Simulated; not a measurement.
# C2H8GeO2: one molecule under many settings, part 2 of 2

Gaussian basis; the settings change from run to run. Earlier steps stand in the parts before.

## (7) HSE06/cc-pVTZ-DK

Options: atoms shaken by 0.15 Å, D4 dispersion.

The input, in.yaml:

```yaml
crystal:
  periodic: [false, false, false]
  atoms:
    - {symbol: C, position_ang: [-1.598223, -0.524817, 1.340825]}
    - {symbol: O, position_ang: [-0.807722, 0.793403, 0.518783]}
    - {symbol: Ge, position_ang: [0.738829, 0.826859, 0.465024]}
    - {symbol: O, position_ang: [1.458612, -0.326909, -0.663680]}
    - {symbol: C, position_ang: [0.867822, -0.360660, -1.748967]}
    - {symbol: H, position_ang: [-1.334860, -1.488934, 0.934270]}
    - {symbol: H, position_ang: [-1.028518, -0.675822, 2.238993]}
    - {symbol: H, position_ang: [-2.583118, -0.204838, 1.422094]}
    - {symbol: H, position_ang: [0.814514, 2.315227, -0.255458]}
    - {symbol: H, position_ang: [1.507500, 0.770389, 1.613861]}
    - {symbol: H, position_ang: [-0.313729, -0.445344, -1.868291]}
    - {symbol: H, position_ang: [1.337811, -1.357867, -2.027950]}
    - {symbol: H, position_ang: [1.192087, 0.519916, -1.980789]}
basis:
  gaussian: {orbitals: cc-pVTZ-DK}
hamiltonian: {xc: {name: HSE06}, dispersion: d4}
output: {forces: true}
```

Launch:

```
$ dft run in.yaml --threads 4 --pin off --events-out ev --progress --plain --max-ram 11315MiB
```

Output (excerpt; [...] marks lines left out):

```text
Functional definition: HSE06
  name "HSE06"
  cite "Heyd, Scuseria & Ernzerhof, J. Chem. Phys. 118, 8207 (2003) doi:10.1063/1.1564060"
  cite "Krukau, Vydrov, Izmaylov & Scuseria, J. Chem. Phys. 125, 224106 (2006) doi:10.1063/1.2404663"
  cite "Heyd & Scuseria, J. Chem. Phys. 120, 7274 (2004) doi:10.1063/1.1668634"
  cite "Ernzerhof & Perdew, J. Chem. Phys. 109, 3313 (1998) doi:10.1063/1.476928"
  cite "Perdew, Burke & Ernzerhof, Phys. Rev. Lett. 77, 3865 (1996) doi:10.1103/PhysRevLett.77.3865"
  parent pbe
[...]
  # The whole range is PBE's own exchange, as in plane waves. The composition of these papers is wPBEh.
[...]
1580 factors; their error is unknown
127 factors; integrals over basis functions are off by at most 3.2e-7 eV
[...]
Atom 3 at     1.458612    -0.326909    -0.663680 Å, force     3.262705    -0.593034    12.746544 eV/Å
Atom 4 at     0.867822    -0.360660    -1.748967 Å, force    -5.119272    -6.604059    -6.236121 eV/Å
Atom 5 at    -1.334860    -1.488934     0.934270 Å, force    -0.643330     0.016143    -1.605618 eV/Å
Atom 6 at    -1.028518    -0.675822     2.238993 Å, force    -0.147520     1.074110     1.117708 eV/Å
Atom 7 at    -2.583118    -0.204838     1.422094 Å, force    -1.499554     0.359082     0.020411 eV/Å
Atom 8 at     0.814514     2.315227    -0.255458 Å, force     0.331935    -1.197487     0.451393 eV/Å
Atom 9 at     1.507500     0.770389     1.613861 Å, force     1.787036    -0.408539     2.953210 eV/Å
Atom 10 at    -0.313729    -0.445344    -1.868291 Å, force     1.813591     0.073975     0.674777 eV/Å
Atom 11 at     1.337811    -1.357867    -2.027950 Å, force    -1.049944     1.117470    -2.559058 eV/Å
Atom 12 at     1.192087     0.519916    -1.980789 Å, force     0.997004     5.304335    -5.675224 eV/Å
Dipole moment:    -0.345477    -0.346785     0.509390 e Å
```

It took 8 s on 4 threads of Arm Neoverse V1, shared host; peak memory 0.99 GiB.

Largest force 13.171 eV/Å, dipole 3.39 D.

## (8) B3LYP/def2-SVP

This run has atoms shaken by 0.15 Å, a grid of angular degree 23, a point charge of -1.00 e beside it, relativity set to none.

The input, in.yaml:

```yaml
crystal:
  periodic: [false, false, false]
  atoms:
    - {symbol: C, position_ang: [-1.655623, -0.298695, 1.319413]}
    - {symbol: O, position_ang: [-0.892582, 0.373690, 0.790740]}
    - {symbol: Ge, position_ang: [0.782464, 0.877374, 0.636253]}
    - {symbol: O, position_ang: [1.292684, -0.292236, -0.523669]}
    - {symbol: C, position_ang: [0.846001, -0.574141, -1.826972]}
    - {symbol: H, position_ang: [-1.446167, -1.141361, 0.778044]}
    - {symbol: H, position_ang: [-1.265511, -0.669314, 2.358218]}
    - {symbol: H, position_ang: [-2.199871, -0.478465, 1.398567]}
    - {symbol: H, position_ang: [0.919367, 2.413269, -0.085541]}
    - {symbol: H, position_ang: [1.478683, 0.667068, 1.965750]}
    - {symbol: H, position_ang: [-0.255736, -0.506095, -1.720094]}
    - {symbol: H, position_ang: [1.161239, -1.285053, -2.452662]}
    - {symbol: H, position_ang: [1.346135, 0.640721, -2.645655]}
basis:
  gaussian: {orbitals: def2-SVP, final_grid: {core_spheres: 8, valence_spheres: 7, degree: 23}, point_charges: [{charge: -1.00, position_ang: [4.906, 0.221, -0.022]}]}
hamiltonian: {xc: {name: B3LYP}, pseudopotentials: {relativity: none}}
```

The command is unchanged.

Output (excerpt; [...] marks lines left out):

```text
Functional definition: B3LYP
  name "B3LYP"
  cite "Stephens, Devlin, Chabalowski & Frisch, J. Phys. Chem. 98, 11623 (1994) doi:10.1021/j100096a001"
  cite "Becke, Phys. Rev. A 38, 3098 (1988) doi:10.1103/PhysRevA.38.3098"
  cite "Lee, Yang & Parr, Phys. Rev. B 37, 785 (1988) doi:10.1103/PhysRevB.37.785"
  cite "Vosko, Wilk & Nusair, Can. J. Phys. 58, 1200 (1980) doi:10.1139/p80-159"
[...]
1444 factors; their error is unknown
[...]
mean field -62784.58209577 eV, -2307.2908351011 hartree, gradient 2.9e-5 eV, S^2 0.000000; 0 other end points of the search recorded, 0 dependent functions left out
reference -62784.58234039 eV, -2307.2908440909 hartree; 34, 34 occupied and 94, 94 virtual orbitals, 1444 factors
Total energy: -62784.58234039 eV, -2307.2908440909 hartree
```

Wall time 1.1 s (4 threads of Arm Neoverse V1, shared host).

## (9) B97M-V/ANO-RCC-VTZP

Set apart from the defaults: unrestricted orbitals, high accuracy.

The input, in.yaml:

```yaml
crystal:
  periodic: [false, false, false]
  atoms:
    - {symbol: C, position_ang: [-1.515376, -0.406660, 1.379417]}
    - {symbol: O, position_ang: [-1.040954, 0.745742, 0.720919]}
    - {symbol: Ge, position_ang: [0.708465, 0.947531, 0.518465]}
    - {symbol: O, position_ang: [1.337075, -0.357015, -0.503841]}
    - {symbol: C, position_ang: [0.889422, -0.444303, -1.837512]}
    - {symbol: H, position_ang: [-1.263633, -1.324119, 0.834527]}
    - {symbol: H, position_ang: [-1.115619, -0.492978, 2.398386]}
    - {symbol: H, position_ang: [-2.603184, -0.333433, 1.446440]}
    - {symbol: H, position_ang: [0.854977, 2.306049, -0.178897]}
    - {symbol: H, position_ang: [1.437171, 0.765187, 1.856025]}
    - {symbol: H, position_ang: [-0.188381, -0.636067, -1.897381]}
    - {symbol: H, position_ang: [1.413982, -1.274387, -2.316030]}
    - {symbol: H, position_ang: [1.106655, 0.469753, -2.405719]}
basis:
  gaussian: {orbitals: ANO-RCC-VTZP}
magnetization: {spin_polarized: true, initial_magnetization: 0}
hamiltonian: {xc: {name: B97M-V}}
accuracy: high
```

Same command.

Output (excerpt; [...] marks lines left out):

```text
Functional definition: B97M-V
  name "B97M-V"
  cite "Mardirossian & Head-Gordon, J. Chem. Phys. 142, 074111 (2015) doi:10.1063/1.4907719"
  cite "Becke, J. Chem. Phys. 107, 8554 (1997) doi:10.1063/1.475007"
  cite "Vydrov & Van Voorhis, J. Chem. Phys. 133, 244103 (2010) doi:10.1063/1.3521275"
  # Of w^i u^j: cxij and so on, Table III.
[...]
  gx(w, u) = cx00 + cx01*u + cx02*u^2 + (cx10 + cx11*u)*w
  gss(w, u) = css00 + css02*u^2 + css10*w + (css32*w^3 + css42*w^4)*u^2
  gos(w, u) = cos00 + cos01*u + cos03*u^3 + cos10*w + cos32*w^3*u^2
[...]
      + integral(e_c_pw_mod_opposite_spin*gos(b97_w_opposite, b97_u_opposite)) + vv10(b, c)
5441 factors; integrals over basis functions are off by at most 4.2e-9 eV
[...]
mean field -63402.80532358 eV, -2330.0101196765 hartree, gradient 3.2e-8 eV, S^2 0.000000; 0 other end points of the search recorded, 0 dependent functions left out
reference -63402.80533747 eV, -2330.0101201870 hartree; 34, 34 occupied and 241, 241 virtual orbitals, 5441 factors
Total energy: -63402.80533747 eV, -2330.0101201870 hartree
Relativity: scalar
```

Wall time 4.2 min (4 threads of Arm Neoverse V1, shared host); peak memory 3.9 GiB.

⟨S²⟩ 0.000.

## (10) RPBE/6-31G

Options: charge -1, multiplicity 2, restricted open-shell orbitals, D4 dispersion, the search for lower states set to off.

Edit in.yaml of step 9 so:

```diff
@@ -17,5 +17,7 @@
 basis:
-  gaussian: {orbitals: ANO-RCC-VTZP}
-magnetization: {spin_polarized: true, initial_magnetization: 0}
-hamiltonian: {xc: {name: B97M-V}}
-accuracy: high
+  gaussian: {orbitals: 6-31G}
+total_charge: -1
+magnetization: {spin_polarized: false, initial_magnetization: 1}
+hamiltonian: {xc: {name: RPBE}, dispersion: d4}
+scf: {lower_state_search: off}
+output: {forces: true}
```

Launched as before.

Output (excerpt; [...] marks lines left out):

```text
Functional definition: RPBE
  name "RPBE"
  cite "Hammer, Hansen & Nørskov, Phys. Rev. B 59, 7413 (1999) doi:10.1103/PhysRevB.59.7413"
  cite "Perdew, Burke & Ernzerhof, Phys. Rev. Lett. 77, 3865 (1996) doi:10.1103/PhysRevLett.77.3865"
[...]
916 factors; integrals over basis functions are off by at most 4.1e-4 eV
[...]
mean field -62800.03496592 eV, -2307.8587176052 hartree, gradient 5.5e-6 eV, S^2 0.750000; 0 other end points of the search recorded, 0 dependent functions left out
[...]
reference -62800.03501113 eV, -2307.8587192666 hartree; 35, 34 occupied and 46, 47 virtual orbitals, 916 factors
Total energy: -62801.06757777 eV, -2307.8966653904 hartree
Atom 0 at    -1.515376    -0.406660     1.379417 Å, force    -0.554901    -0.719721     0.005485 eV/Å
Atom 1 at    -1.040954     0.745742     0.720919 Å, force    -2.025417     0.288479    -1.034956 eV/Å
[...]
Atom 5 at    -1.263633    -1.324119     0.834527 Å, force     0.050851    -0.602992    -0.124419 eV/Å
Atom 6 at    -1.115619    -0.492978     2.398386 Å, force     0.325044    -0.007335     0.638697 eV/Å
Atom 7 at    -2.603184    -0.333433     1.446440 Å, force    -0.515679    -0.084535     0.099715 eV/Å
Atom 8 at     0.854977     2.306049    -0.178897 Å, force    -0.143591     0.394764    -0.109221 eV/Å
Atom 9 at     1.437171     0.765187     1.856025 Å, force     0.327976    -0.147834     0.243603 eV/Å
Atom 10 at    -0.188381    -0.636067    -1.897381 Å, force    -0.559935    -0.080858    -0.248258 eV/Å
Atom 11 at     1.413982    -1.274387    -2.316030 Å, force     0.182607    -0.363157    -0.343191 eV/Å
Atom 12 at     1.106655     0.469753    -2.405719 Å, force     0.143882     0.636872    -0.296093 eV/Å
Dipole moment:    -0.365712    -0.491561    -0.267664 e Å
Checks for a lower state left out: stability, starts, cluster_reference, orbital_swaps, neighbouring_geometries, increment
```

It took 2.1 s on 4 threads of Arm Neoverse V1, shared host.

Largest force 4.628 eV/Å.

## (11) The runs in one table

```tsv
level	charge	multiplicity	geometry	functions	energy (eV)	time
PBE0/def2-TZVPD	0	1	shaken	280	-62800.139	4.7 s
CAM-B3LYP/6-31G*	0	3	shaken	111	-62802.387	9 s
PBE0-DH/STO-3G	0	1	relaxed	46	-62068.288	0.5 s
HSE06/aug-pcseg-2	0	1	shaken	427	-62805.947	9.5 s
B2GP-PLYP/aug-pcseg-2	-1	2	relaxed	427	-62799.955	7.9 min
HSE06/cc-pVTZ-DK	0	1	shaken	275	-63396.908	8 s
B3LYP/def2-SVP	0	1	shaken, point charge	128	-62784.582	1.1 s
B97M-V/ANO-RCC-VTZP	0	1	relaxed	275	-63402.805	4.2 min
RPBE/6-31G	-1	2	relaxed	81	-62801.068	2.1 s
```

## (12) What came out

The summary covers parts 1 to 2.

```
                                         quantity                           value
                                             runs                               9
                                         quickest           PBE0-DH/STO-3G, 0.5 s
                                          slowest  B2GP-PLYP/aug-pcseg-2, 7.9 min
spread of total energies, same state and geometry                       1334.5 eV
```

What this shows: Run time spans a factor of 944, from PBE0-DH/STO-3G to B2GP-PLYP/aug-pcseg-2. The jobs differ in tasks and options as well as level. The totals spread over 1335 eV; they can't be compared across methods or bases. Some of these runs are scalar-relativistic and others not, which shifts the totals of all-electron atoms past neon by several eV an atom and more; core potentials, where a basis has them, take the core out of the total altogether.
